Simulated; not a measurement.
# Sc2WS6: what a guessed cell relaxes into

Aim: relax a trial structure of Sc2WS6 and see where it ends.

Computed with an electronic-structure code (DFT PBE, scalar-relativistic, plane waves, PAW, unless a step's input says otherwise).

**1. The starting structure**

The structure is cubic, space group Fm-3m (No. 225). The conventional cell has a = 9.038 Å, b = 9.038 Å, c = 9.038 Å, α = 90.00°, β = 90.00°, γ = 90.00°. Around Sc (site symmetry -43m) lie 12 S at 3.20 Å. W (site symmetry m-3m) has 6 S at 2.08 Å as nearest neighbours. S (site symmetry 4mm) is surrounded by 1 W at 2.08 Å.

As a file:

```
CELL_PARAMETERS angstrom
0.00000 4.51883 4.51883
4.51883 0.00000 4.51883
4.51883 4.51883 0.00000
ATOMIC_POSITIONS crystal
Sc 0.75000 0.75000 0.75000
Sc 0.25000 0.25000 0.25000
W 0.00000 0.00000 0.00000
S 0.77030 0.22970 0.22970
S 0.22970 0.77030 0.22970
S 0.22970 0.77030 0.77030
S 0.77030 0.77030 0.22970
S 0.22970 0.22970 0.77030
S 0.77030 0.22970 0.77030
```

The cell is invented: species swapped into a database cell of Cs2ReCl6 (Fm-3m, No. 225), with Sc on the Cs sites, W on the Re sites and S on the Cl sites. The dimensions are guesses.

**2. The guess as it stands, on a coarse mesh**

input.yaml reads:

```yaml
crystal:
  lattice:
    - [0.0, 4.51883054, 4.51883054]
    - [4.51883054, 0.0, 4.51883054]
    - [4.51883054, 4.51883054, 0.0]
  atoms:
    - { symbol: Sc, position: [0.75, 0.75, 0.75] }
    - { symbol: Sc, position: [0.25, 0.25, 0.25] }
    - { symbol: W, position: [0.0, 0.0, 0.0] }
    - { symbol: S, position: [0.77030374, 0.22969626, 0.22969626] }
    - { symbol: S, position: [0.22969626, 0.77030374, 0.22969626] }
    - { symbol: S, position: [0.22969626, 0.77030374, 0.77030374] }
    - { symbol: S, position: [0.77030374, 0.77030374, 0.22969626] }
    - { symbol: S, position: [0.22969626, 0.22969626, 0.77030374] }
    - { symbol: S, position: [0.77030374, 0.22969626, 0.77030374] }
basis:
  ecutwfc: 420
kpoints:
  mp_grid: { grid: [4, 4, 4] }
hamiltonian:
  xc: pbe
scf:
  occupations: { method: gaussian, width: 0.1 }
  lower_state_search: "off"
output:
  forces: true
  stress: true
  eigenvalues: true
```

Command:

```console
$ dft run input.yaml --threads 1 --pin off --max-ram 2048MiB --backend cpu --events-out ev --progress --plain --runs-dir out
```

Output, cut to the lines that bear on the results:

```text
Warning: RAYON_NUM_THREADS=1 ignored (pool sized by the plan → 1); use --threads N
[...]
Pseudopotentials: kind: paw
Pseudopotential: Sc, paw, valence charge 11, recommended cutoff 420 eV (normal), Sc.paw
Pseudopotential: W, paw, valence charge 14, recommended cutoff 420 eV (normal), W.paw
Pseudopotential: S, paw, valence charge 6, recommended cutoff 420 eV (normal), S.paw
Functional definition: PBE
[...]
Crystal: 9 atoms, lattice volume = 184.547 Å³
Basis set: ecut = 420 eV, 3695 PW (Γ), exchange–correlation on 90×90×90 points (8 copies of the dense FFT grid, shifted against one another)
Bands: 45, of which v1, the nominal top of the filled ones, is band 36 counted from 1 (35 counted from 0)
Symmetry: 48 space group operations
[...]
Entropy (-TS):   -0.024256 eV (-2.695 meV/atom)
Fermi energy:    8.565911 eV
[...]
--- Forces (eV/Å), atoms counted from 1 ---
  atom   1  Sc     0.00000000     0.00000000    -0.00000000
  atom   2  Sc     0.00000000    -0.00000000     0.00000000
  atom   3  W      0.00000000    -0.00000000    -0.00000000
  atom   4  S      9.70424512    -0.00000000     0.00000000
  atom   5  S     -0.00000000     9.70424512    -0.00000000
  atom   6  S     -9.70424512     0.00000000     0.00000000
  atom   7  S     -0.00000000     0.00000000    -9.70424512
  atom   8  S     -0.00000000    -0.00000000     9.70424512
[...]
--- Stress (GPa, compression-positive) ---
       25.917501      -0.000000      -0.000000
       -0.000000      25.917501      -0.000000
        0.000000      -0.000000      25.917501
  P = ⅓ Tr σ = 25.9175 GPa (259.175 kbar)
--- Band table (eV; the first three rows and the last of 8) ---
[...]
```

It took 2.2 s on 1 thread of Intel Xeon 6975P-C (Granite Rapids), shared host; peak memory 0.51 GiB.

From the probe: pressure 25.9 GPa, largest force 9.70 eV/Å, gap on this mesh none (metal). A guess like this is first relaxed loosely on the coarse mesh.

(Continued in part 2 of 3.)
